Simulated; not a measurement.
**Sb3Au: from a guess to a relaxed structure**

Where does this trial cell of Sb3Au go when cell and atoms are let free?

Program: an electronic-structure code. Level of theory: DFT PBE, scalar-relativistic, plane waves, PAW. These are calculated values, not measurements.

**1. The system as given**

It takes space group Fm-3m (No. 225, cubic). Conventional cell: a = 7.589 Å, b = 7.589 Å, c = 7.589 Å, α = 90.00°, β = 90.00°, γ = 90.00°. Around Sb (site symmetry m-3m) lie 8 Sb at 3.29 Å. Sb (site symmetry -43m) has 4 Sb at 3.29 Å and 4 Au at 3.29 Å as nearest neighbours. Around Au (site symmetry m-3m) lie 8 Sb at 3.29 Å.

Coordinates:

```
CELL_PARAMETERS angstrom
0.00000 3.79430 3.79430
3.79430 0.00000 3.79430
3.79430 3.79430 0.00000
ATOMIC_POSITIONS crystal
Sb 0.00000 0.00000 0.00000
Sb 0.25000 0.25000 0.25000
Sb 0.75000 0.75000 0.75000
Au 0.50000 0.50000 0.50000
```

The cell is invented: species swapped into a database cell of Sn3Bi (Fm-3m, No. 225), with Sb on the Sn sites and Au on the Bi sites. The dimensions are guesses.

**2. A first look at the guess**

The input, input.yaml:

```yaml
crystal:
  lattice:
    - [0.0, 3.79430187, 3.79430187]
    - [3.79430187, 0.0, 3.79430187]
    - [3.79430187, 3.79430187, 0.0]
  atoms:
    - { symbol: Sb, position: [0.0, 0.0, 0.0] }
    - { symbol: Sb, position: [0.25, 0.25, 0.25] }
    - { symbol: Sb, position: [0.75, 0.75, 0.75] }
    - { symbol: Au, position: [0.5, 0.5, 0.5] }
basis:
  ecutwfc: 420
kpoints:
  mp_grid: { grid: [4, 4, 4] }
hamiltonian:
  xc: pbe
scf:
  occupations: { method: gaussian, width: 0.1 }
  lower_state_search: "off"
output:
  forces: true
  stress: true
  eigenvalues: true
```

Launch:

```console
$ dft run input.yaml --threads 1 --pin off --max-ram 2560MiB --backend cpu --events-out ev --progress --plain --runs-dir out
```

The log of the run, cut to the lines that bear on the results:

```text
Warning: RAYON_NUM_THREADS=1 ignored (pool sized by the plan → 1); use --threads N
[...]
Pseudopotentials: kind: paw
Pseudopotential: Sb, paw, valence charge 15, recommended cutoff 420 eV (normal), Sb.paw
Pseudopotential: Au, paw, valence charge 19, recommended cutoff 420 eV (normal), Au.paw
Functional definition: PBE
[...]
Crystal: 4 atoms, lattice volume = 109.251 Å³
Basis set: ecut = 420 eV, 2109 PW (Γ), exchange–correlation on 72×72×72 points (8 copies of the dense FFT grid, shifted against one another)
Bands: 39, of which v1, the nominal top of the filled ones, is band 32 counted from 1 (31 counted from 0)
Symmetry: 48 space group operations
Space group: Fm-3m (ITA 225), of the structure as read, at distance tolerance 4.8e-5 Å
k-points: 8 of 64
[...]
SCF iter   1: F=—  HF=-32601.781109 eV  |F-HF|=—  |Δ(HF+E_count)|=         —  Δρ=2.02e-3  dr2=8.62e-3  ethr=1.77e-3  ⟨swp⟩=8.8  Hψ=1321  notcnv=0
[...]
SCF iter   6: F=-32601.779972 eV  HF=-32601.779972 eV  |F-HF|=4.60e-9  |Δ(HF+E_count)|=   7.68e-8  Δρ=2.77e-6  dr2=1.06e-8  ethr=1.56e-10  ⟨swp⟩=9.1  Hψ=1371  notcnv=0
[...]
SCF converged after 6 iterations
Free energy (F): -32601.779972 eV
[...]
E sigma→0 (E₀):  -32601.767196 eV
Entropy (-TS):   -0.025551 eV (-6.388 meV/atom)
Fermi energy:    11.281582 eV
[...]
--- Forces (eV/Å), atoms counted from 1 ---
  atom   1  Sb    -0.00000000     0.00000000    -0.00000000
  atom   2  Sb     0.00000000     0.00000000     0.00000000
  atom   3  Sb    -0.00000000    -0.00000000     0.00000000
  atom   4  Au     0.00000000    -0.00000000     0.00000000
[...]
--- Stress (GPa, compression-positive) ---
       -4.968326       0.000000       0.000000
        0.000000      -4.968326      -0.000000
        0.000000       0.000000      -4.968326
  P = ⅓ Tr σ = -4.9683 GPa (-49.683 kbar)
--- Band table (eV; the first three rows and the last of 8) ---
[...]
```

It took 0.9 s on 1 thread of AMD EPYC 9R45 (Zen 5), shared host; peak memory 0.42 GiB.

The probe gives pressure -5.0 GPa, largest force 0.00 eV/Å, gap on this mesh none (metal). A cheap, loose relaxation comes first.

**3. Coarse relaxation**

Changes to input.yaml since step 2:

```diff
@@ -23 +23,6 @@
   eigenvalues: true
+relax:
+  adjacent_minimum: "off"
+  f_tol: 0.04
+  max_steps: 70
+  cell: { stress_tol: 0.4 }
```

Launch:

```console
$ dft run input.yaml --threads 1 --pin off --max-ram 2560MiB --backend cpu --events-out ev --progress --plain --runs-dir out
```

The log of the run:

```text
Warning: RAYON_NUM_THREADS=1 ignored (pool sized by the plan → 1); use --threads N
Engine: dft, x86_64-unknown-linux-gnu
[... 4 set-up lines as earlier in the session ...]
  parameter kappa = 0.804
  parameter beta = 0.06672455060314922
  exchange = pbe_x(kappa = kappa, mu = beta*pi^2/3)
  correlation = pbe_c(beta = beta)
Crystal: 4 atoms, lattice volume = 109.251 Å³
Basis set: ecut = 420 eV, 2109 PW (Γ), exchange–correlation on 72×72×72 points (8 copies of the dense FFT grid, shifted against one another)
Bands: 39, of which v1, the nominal top of the filled ones, is band 32 counted from 1 (31 counted from 0)
[... 2 set-up lines as earlier in the session ...]
k-points: 8 of 64
Non-local potential: Sb, projectors of the file, l = 0: 2, l = 1: 2, l = 2: 2, l = 3: 2
Non-local potential: Au, projectors of the file, l = 0: 3, l = 1: 2, l = 2: 2, l = 3: 1
PAW form: soft (Blöchl's): semilocal exchange-correlation on the pseudo side does not see the compensation charge
PAW one-centre angular grid: Sb, 590 points (default); XC on 64 Gauss nodes
PAW one-centre angular grid: Au, 590 points (default); XC on 64 Gauss nodes
Initial density: superposition of atomic densities (neutral atoms: chi_scale 0, normalization atom), corrected by the library's trained network
Initial wavefunctions: pseudopotential atomic-orbital guess
Functional: x = pbe(κ = 0.804, μ = 0.2195149727645171), c = pbe(β = 0.06672455060314922)
SCF iter   1: F=—  HF=-32601.781109 eV  |F-HF|=—  |Δ(HF+E_count)|=         —  Δρ=2.02e-3  dr2=8.62e-3  ethr=1.77e-3  ⟨swp⟩=8.8  Hψ=1321  notcnv=0
preconditioner: auto → Kerker (q_TF=auto, 2.496 Å⁻¹)  [metal: Δε(μ)=0.059 eV  Ē_g=7.452 eV  σ=0.100 eV  W_gap=0.31  n_scr=26 (ndim 8)  ℏωp=18.1 eV  f_vac=0.000  D(μ)=5.13/eV (n_scr^D=58)]
SCF iter   2: F=—  HF=-32601.780170 eV  |F-HF|=—  |Δ(HF+E_count)|=   9.39e-4  Δρ=1.04e-3  dr2=2.04e-3  ethr=1.35e-5  ⟨swp⟩=2.0  Hψ=461  notcnv=0
SCF iter   3: F=—  HF=-32601.779979 eV  |F-HF|=—  |Δ(HF+E_count)|=   1.91e-4  Δρ=3.54e-4  dr2=2.23e-4  ethr=3.19e-6  ⟨swp⟩=1.5  Hψ=325  notcnv=0
SCF iter   4: F=—  HF=-32601.779970 eV  |F-HF|=—  |Δ(HF+E_count)|=   9.45e-6  Δρ=6.74e-5  dr2=4.63e-6  ethr=3.49e-7  ⟨swp⟩=2.0  Hψ=396  notcnv=0
SCF iter   5: F=—  HF=-32601.779972 eV  |F-HF|=—  |Δ(HF+E_count)|=   1.90e-6  Δρ=1.72e-5  dr2=3.40e-7  ethr=7.24e-9  ⟨swp⟩=2.0  Hψ=390  notcnv=0
SCF iter   6: F=-32601.779972 eV  HF=-32601.779972 eV  |F-HF|=4.60e-9  |Δ(HF+E_count)|=   7.68e-8  Δρ=2.77e-6  dr2=1.06e-8  ethr=1.56e-10  ⟨swp⟩=9.1  Hψ=1371  notcnv=0
SCF 1 converged in 6 iterations: F = -32601.779972 eV  dr2 = 1.06e-8
relax step   1: F+E_penalty+E_count = -32601.77997160 eV  Δ(F+E_penalty+E_count) = +0.000e0 eV  max|allowed force component| = 3.469e-18 eV/Å  Δτ_max = 0.0000 Å  P = -4.968 GPa  Ω = 109.251 Å³  (6 SCF iters, dr2 threshold 1.00e-7 eV, accepted)
Crystal: 4 atoms, lattice volume = 96.106 Å³
Basis set: ecut = 420 eV, 1893 PW (Γ), exchange–correlation on 72×72×72 points (8 copies of the dense FFT grid, shifted against one another)
Initial density: handed on by an earlier stage of this run
Initial wavefunctions: those handed on with the density
iter 1 solved again at ethr=5.58e-4 eV; its pass at ethr=3.10e-3 eV (dr2=3.57e-1 eV) is discarded
SCF iter   1: F=—  HF=-32601.991189 eV  |F-HF|=—  |Δ(HF+E_count)|=         —  Δρ=1.25e-2  dr2=3.58e-1  ethr=5.58e-4  ⟨swp⟩=1.1  Hψ=1668  notcnv=0
preconditioner: auto → Resta (q_TF=auto, 2.550 Å⁻¹)  ε∞=6.9  [insulator: Δε(μ)=0.218 eV  Ē_g=7.983 eV  σ=0.100 eV  W_gap=0.66  n_scr=26 (ndim 8)  ℏωp=19.3 eV  f_vac=0.000  D(μ)=4.68/eV (n_scr^D=50)  ε∞_Penn≈6.9]
SCF iter   2: F=—  HF=-32601.917276 eV  |F-HF|=—  |Δ(HF+E_count)|=   7.39e-2  Δρ=3.73e-3  dr2=1.52e-2  ethr=5.58e-4  ⟨swp⟩=2.0  Hψ=430  notcnv=0
SCF iter   3: F=—  HF=-32601.913627 eV  |F-HF|=—  |Δ(HF+E_count)|=   3.65e-3  Δρ=1.83e-3  dr2=4.16e-3  ethr=2.38e-5  ⟨swp⟩=1.0  Hψ=376  notcnv=0
SCF iter   4: F=—  HF=-32601.912348 eV  |F-HF|=—  |Δ(HF+E_count)|=   1.28e-3  Δρ=2.03e-4  dr2=3.70e-5  ethr=6.50e-6  ⟨swp⟩=2.0  Hψ=554  notcnv=0
SCF iter   5: F=—  HF=-32601.912356 eV  |F-HF|=—  |Δ(HF+E_count)|=   7.74e-6  Δρ=4.35e-5  dr2=1.50e-6  ethr=5.79e-8  ⟨swp⟩=2.0  Hψ=386  notcnv=0
SCF iter   6: F=-32601.912356 eV  HF=-32601.912356 eV  |F-HF|=3.16e-8  |Δ(HF+E_count)|=   1.79e-7  Δρ=1.14e-5  dr2=9.29e-8  ethr=6.25e-10  ⟨swp⟩=9.1  Hψ=1353  notcnv=0
SCF 2 converged in 6 iterations: F = -32601.912356 eV  dr2 = 9.29e-8
relax step   2: F+E_penalty+E_count = -32601.91235620 eV  Δ(F+E_penalty+E_count) = -1.324e-1 eV  max|allowed force component| = 5.551e-17 eV/Å  Δτ_max = 0.0000 Å  P = +2.913 GPa  Ω = 96.106 Å³  energy of the carried Pulay correction = +3.289e-3 eV  (6 SCF iters, dr2 threshold 4.00e-7 eV, accepted)
Crystal: 4 atoms, lattice volume = 100.578 Å³
Basis set: ecut = 420 eV, 1989 PW (Γ), exchange–correlation on 72×72×72 points (8 copies of the dense FFT grid, shifted against one another)
iter 1 solved again at ethr=6.92e-5 eV; its pass at ethr=3.10e-3 eV (dr2=4.43e-2 eV) is discarded
SCF iter   1: F=—  HF=-32601.952799 eV  |F-HF|=—  |Δ(HF+E_count)|=         —  Δρ=4.23e-3  dr2=4.50e-2  ethr=6.92e-5  ⟨swp⟩=1.1  Hψ=1571  notcnv=0
preconditioner: auto → Kerker (q_TF=auto, 2.530 Å⁻¹)  [metal: Δε(μ)=0.098 eV  Ē_g=7.938 eV  σ=0.100 eV  W_gap=0.47  n_scr=26 (ndim 8)  ℏωp=18.9 eV  f_vac=0.000  D(μ)=4.66/eV (n_scr^D=50)]
SCF iter   2: F=—  HF=-32601.944054 eV  |F-HF|=—  |Δ(HF+E_count)|=   8.74e-3  Δρ=1.61e-3  dr2=7.35e-3  ethr=6.92e-5  ⟨swp⟩=1.9  Hψ=342  notcnv=0
preconditioner: auto → Resta (q_TF=auto, 2.530 Å⁻¹)  ε∞=6.7  [insulator: Δε(μ)=0.121 eV  Ē_g=7.901 eV  σ=0.100 eV  W_gap=0.53  n_scr=26 (ndim 8)  ℏωp=18.9 eV  f_vac=0.000  D(μ)=4.54/eV (n_scr^D=50)  ε∞_Penn≈6.7]
SCF iter   3: F=—  HF=-32601.942295 eV  |F-HF|=—  |Δ(HF+E_count)|=   1.76e-3  Δρ=6.28e-4  dr2=5.66e-4  ethr=1.15e-5  ⟨swp⟩=2.0  Hψ=362  notcnv=0
SCF iter   4: F=—  HF=-32601.942152 eV  |F-HF|=—  |Δ(HF+E_count)|=   1.43e-4  Δρ=8.02e-5  dr2=6.76e-6  ethr=8.85e-7  ⟨swp⟩=2.0  Hψ=569  notcnv=0
SCF iter   5: F=—  HF=-32601.942165 eV  |F-HF|=—  |Δ(HF+E_count)|=   1.30e-5  Δρ=1.57e-5  dr2=2.51e-7  ethr=6.25e-10  ⟨swp⟩=7.8  Hψ=1361  notcnv=0
SCF iter   6: F=-32601.942165 eV  HF=-32601.942165 eV  |F-HF|=1.28e-8  |Δ(HF+E_count)|=   4.44e-8  Δρ=4.14e-6  dr2=1.64e-8  ethr=3.92e-10  ⟨swp⟩=3.0  Hψ=1085  notcnv=0
SCF 3 converged in 6 iterations: F = -32601.942165 eV  dr2 = 1.64e-8
relax step   3: F+E_penalty+E_count = -32601.94216502 eV  Δ(F+E_penalty+E_count) = -2.981e-2 eV  max|allowed force component| = 7.583e-17 eV/Å  Δτ_max = 0.0000 Å  P = -0.537 GPa  Ω = 100.578 Å³  energy of the carried Pulay correction = +2.124e-3 eV  (6 SCF iters, dr2 threshold 4.00e-7 eV, accepted)
Crystal: 4 atoms, lattice volume = 99.821 Å³
Basis set: ecut = 420 eV, 1917 PW (Γ), exchange–correlation on 72×72×72 points (8 copies of the dense FFT grid, shifted against one another)
iter 1 solved again at ethr=1.60e-6 eV; its pass at ethr=3.10e-3 eV (dr2=1.02e-3 eV) is discarded
SCF iter   1: F=—  HF=-32601.943974 eV  |F-HF|=—  |Δ(HF+E_count)|=         —  Δρ=7.06e-4  dr2=1.20e-3  ethr=1.60e-6  ⟨swp⟩=2.0  Hψ=1463  notcnv=0
preconditioner: auto → Resta (q_TF=auto, 2.533 Å⁻¹)  ε∞=6.7  [insulator: Δε(μ)=0.137 eV  Ē_g=7.911 eV  σ=0.100 eV  W_gap=0.56  n_scr=26 (ndim 8)  ℏωp=19.0 eV  f_vac=0.000  D(μ)=4.41/eV (n_scr^D=26)  ε∞_Penn≈6.7]
SCF iter   2: F=—  HF=-32601.943720 eV  |F-HF|=—  |Δ(HF+E_count)|=   2.54e-4  Δρ=2.20e-4  dr2=6.24e-5  ethr=1.60e-6  ⟨swp⟩=2.0  Hψ=382  notcnv=0
SCF iter   3: F=—  HF=-32601.943684 eV  |F-HF|=—  |Δ(HF+E_count)|=   3.67e-5  Δρ=1.01e-4  dr2=1.44e-5  ethr=9.74e-8  ⟨swp⟩=1.6  Hψ=354  notcnv=0
SCF iter   4: F=-32601.943679 eV  HF=-32601.943679 eV  |F-HF|=1.10e-7  |Δ(HF+E_count)|=   4.21e-6  Δρ=1.61e-5  dr2=2.47e-7  ethr=6.25e-10  ⟨swp⟩=6.1  Hψ=1524  notcnv=0
SCF 4 converged in 4 iterations: F = -32601.943679 eV  dr2 = 2.47e-7
relax step   4: F+E_penalty+E_count = -32601.94367921 eV  Δ(F+E_penalty+E_count) = -1.514e-3 eV  max|allowed force component| = 7.347e-17 eV/Å  Δτ_max = 0.0000 Å  P = -0.017 GPa  Ω = 99.821 Å³  energy of the carried Pulay correction = +2.317e-3 eV  (4 SCF iters, dr2 threshold 4.00e-7 eV, accepted)
Initial wavefunctions: pseudopotential atomic-orbital guess (no wavefunctions were taken with the density)
iter 1 solved again at ethr=5.73e-8 eV; its pass at ethr=3.10e-3 eV (dr2=3.67e-5 eV) is discarded
SCF iter   1: F=—  HF=-32601.941165 eV  |F-HF|=—  |Δ(HF+E_count)|=         —  Δρ=1.33e-4  dr2=3.02e-6  ethr=5.73e-8  ⟨swp⟩=4.0  Hψ=2088  notcnv=0
preconditioner: auto → Resta (q_TF=auto, 2.533 Å⁻¹)  ε∞=6.7  [insulator: Δε(μ)=0.134 eV  Ē_g=7.921 eV  σ=0.100 eV  W_gap=0.56  n_scr=26 (ndim 8)  ℏωp=19.0 eV  f_vac=0.000  D(μ)=4.42/eV (n_scr^D=50)  ε∞_Penn≈6.7]
SCF iter   2: F=—  HF=-32601.941179 eV  |F-HF|=—  |Δ(HF+E_count)|=   1.43e-5  Δρ=6.76e-5  dr2=7.28e-7  ethr=4.72e-9  ⟨swp⟩=2.0  Hψ=567  notcnv=0
SCF iter   3: F=—  HF=-32601.941181 eV  |F-HF|=—  |Δ(HF+E_count)|=   1.28e-6  Δρ=1.44e-5  dr2=5.32e-8  ethr=1.14e-9  ⟨swp⟩=2.0  Hψ=569  notcnv=0
SCF iter   4: F=—  HF=-32601.941181 eV  |F-HF|=—  |Δ(HF+E_count)|=   6.58e-8  Δρ=1.95e-6  dr2=2.98e-9  ethr=8.31e-11  ⟨swp⟩=2.0  Hψ=569  notcnv=0
SCF iter   5: F=-32601.941181 eV  HF=-32601.941181 eV  |F-HF|=8.00e-11  |Δ(HF+E_count)|=  5.02e-10  Δρ=3.08e-7  dr2=1.48e-10  ethr=4.00e-12  ⟨swp⟩=5.2  Hψ=1081  notcnv=0
SCF 5 converged in 5 iterations: F = -32601.941181 eV  dr2 = 1.48e-10
relax step   5: F+E_penalty+E_count = -32601.94118061 eV  Δ(F+E_penalty+E_count) = +2.499e-3 eV  max|allowed force component| = 7.662e-17 eV/Å  Δτ_max = 0.0000 Å  P = -0.016 GPa  Ω = 99.821 Å³  stress off target by 1.56e-2 GPa  SCF on the basis re-selected at this cell (its energy is not comparable with the rows above)  (5 SCF iters)
basis re-selected at this cell: Δ(F+E_penalty+E_count) = +2.499e-3 eV, ΔP = +0.002 GPa vs the last step (what re-selecting the basis moved, of the pressure what is left beyond the Pulay correction that the steps carried, after the strain that the cell walked since its last selection, with what the two solves' SCF thresholds leave and, on support functions, any second-order correction that the steps lacked; it is no measure of the basis error at this ecutwfc). This SCF's stress stands 1.56e-2 GPa from its target on what of the cell is left free (relax.cell.stress_tol is 4.00e-1 GPa) and its largest allowed force component is 7.66e-17 eV/Å (relax.f_tol is 4.00e-2 eV/Å): within both
SCF converged after 5 iterations
Free energy (F): -32601.941181 eV
Harris-Foulkes:  -32601.941181 eV  (|F-HF|=8.00e-11)
Internal energy: -32601.919064 eV  (E = F + TS)
E sigma→0 (E₀):  -32601.930122 eV
Entropy (-TS):   -0.022117 eV (-5.529 meV/atom)
Fermi energy:    12.799849 eV
--- Per-component energies (eV) ---
  E_band       = -729.687253
  E_kinetic    = 1224.649039
  E_local      = -6453.392610  (includes V_loc(G=0)·N_el)
  E_nonlocal   = 1158.474527
  E_hartree    = 2872.914225
  E_xc         = -643.338807
  E_vxc        = -563.806948  (∫ρ·V_xc dr)
  E_paw        = -23430.643071  (= ΣΔE_a)
  E_vpaw       = -1841.441157  (= ΣTr[D̂ρ^β])
  E_aug_tail   = 0.001410  (compensation charges beyond the density's cutoff)
  E_ewald      = -7330.583777
  E_smearing   = -0.022117  (= −TS)
  E_closure    = -0.000000  (closes the sum)
  Σ components = -32601.941181   (vs F -32601.941181, Δ=0.00e0)
--- Forces (eV/Å), atoms counted from 1 ---
  atom   1  Sb     0.00000000    -0.00000000     0.00000000
  atom   2  Sb     0.00000000     0.00000000     0.00000000
  atom   3  Sb    -0.00000000    -0.00000000    -0.00000000
  atom   4  Au    -0.00000000     0.00000000     0.00000000
  max |Σ_I F_I| component: 7.27e-28 eV/Å
--- Stress (GPa, compression-positive) ---
       -0.015580      -0.000000      -0.000000
       -0.000000      -0.015580      -0.000000
       -0.000000      -0.000000      -0.015580
  P = ⅓ Tr σ = -0.0156 GPa (-0.156 kbar)
--- Band table (eV; the first three rows and the last of 8) ---
  k-point 0: bands = ["-92.3277", "-43.7749", "-43.7749", "-43.7749", "-16.5190", "-16.5190", "-16.5050", "-16.5050", "-16.5050", "-16.4978", "-16.4978", "-16.4978", "-16.4688", "-16.4688", "-16.3848", "-16.3848", "-16.3775", "-16.3775", "-16.3775", "0.2518", "5.2070", "6.5910", "8.0016", "8.0016", "8.0016", "8.9943", "8.9943", "10.4650", "10.4650", "10.4650", "11.9442", "11.9442", "11.9442", "12.9903", "13.2702", "13.2702", "13.2702", "17.6693", "17.6693"]
  k-point 1: bands = ["-92.3277", "-43.7750", "-43.7749", "-43.7749", "-16.5126", "-16.5126", "-16.5111", "-16.5103", "-16.5103", "-16.4931", "-16.4931", "-16.4870", "-16.4752", "-16.4752", "-16.3874", "-16.3874", "-16.3826", "-16.3741", "-16.3741", "0.7451", "4.2418", "5.7142", "8.0061", "8.0061", "8.7990", "8.7990", "8.9629", "9.6186", "10.6685", "10.6685", "11.3956", "11.3956", "11.6428", "14.0457", "14.0457", "14.1344", "16.6132", "18.9931", "19.0393"]
  k-point 2: bands = ["-92.3277", "-43.7750", "-43.7749", "-43.7749", "-16.5179", "-16.5179", "-16.5049", "-16.4932", "-16.4932", "-16.4906", "-16.4906", "-16.4901", "-16.4894", "-16.4894", "-16.3904", "-16.3904", "-16.3860", "-16.3707", "-16.3707", "1.8278", "2.6553", "5.3376", "7.8863", "7.8863", "8.4565", "8.9461", "8.9461", "10.1055", "10.6624", "10.6624", "10.8198", "10.8198", "13.3379", "13.9150", "15.9587", "15.9587", "17.2067", "17.2277", "17.2277"]
  k-point 7: bands = ["-92.3277", "-43.7750", "-43.7750", "-43.7750", "-16.5186", "-16.5117", "-16.5117", "-16.4988", "-16.4988", "-16.4981", "-16.4963", "-16.4859", "-16.4782", "-16.4782", "-16.3925", "-16.3903", "-16.3798", "-16.3798", "-16.3661", "2.9555", "3.1170", "3.1170", "6.5708", "8.6898", "8.6898", "8.8548", "9.0445", "9.2437", "10.6825", "10.6825", "11.0160", "12.0927", "14.3226", "15.1810", "15.6136", "15.6136", "17.4045", "18.8128", "18.8128"]
--- Relaxed structure (4 steps of the walk, 4 accepted, 1 SCFs on fresh bases) ---
  F+E_penalty+E_count = -32601.94118061 eV   max|allowed force component| = 7.662e-17 eV/Å   (the final SCF, on the basis selected at the relaxed cell)
  cell:  # Å, volume = 99.8207 Å³
    - [-8.407363907968903e-34, 3.681828737202607, 3.681828737202607]
    - [3.681828737202607, -6.146292460989125e-34, 3.681828737202607]
    - [3.681828737202607, 3.681828737202607, -2.0413334206787955e-33]
  atoms:
    - { symbol: Sb, position: [1.1863472794136995e-35, -1.9265751083514954e-35, -6.939635896291835e-36] }
    - { symbol: Sb, position: [0.25000000000000006, 0.25000000000000006, 0.25000000000000006] }
    - { symbol: Sb, position: [0.75, 0.75, 0.75] }
    - { symbol: Au, position: [0.5000000000000001, 0.5000000000000001, 0.5000000000000001] }
```

It took 4.3 s on 1 thread of AMD EPYC 9R45 (Zen 5), shared host; peak memory 0.44 GiB.

Step by step:

| step | E - E(step 1) (eV/cell) | largest force component (eV/Å) | pressure (GPa) | volume (Å³) |
| --- | --- | --- | --- | --- |
| 1 | 0.0000 | 0.0000 | -4.97 | 109.25 |
| 2 | -0.1324 | 0.0000 | 2.91 | 96.11 |
| 3 | -0.1622 | 0.0000 | -0.54 | 100.58 |
| 4 | -0.1637 | 0.0000 | -0.02 | 99.82 |
| 5 | -0.1612 | 0.0000 | -0.02 | 99.82 |

Step 1 is the start. Step 5 repeats the geometry before it on a plane-wave basis chosen anew for that cell, so its energy need not be comparable with the rows above.

Lengths and angles in the start's conventional setting:

|  | before | after | change |
| --- | --- | --- | --- |
| a (Å) | 7.589 | 7.364 | -3.0 % |
| b (Å) | 7.589 | 7.364 | -3.0 % |
| c (Å) | 7.589 | 7.364 | -3.0 % |
| volume (Å³/atom) | 27.31 | 24.96 | -8.6 % |
| shortest distance (Å) | 3.286 | 3.189 | -3.0 % |
| space group (0.01 Å) | Fm-3m | Fm-3m | same |

The run keeps the 48 symmetry operations of the start, so it could not have lowered the symmetry.

(Continued in part 2 of 2.)
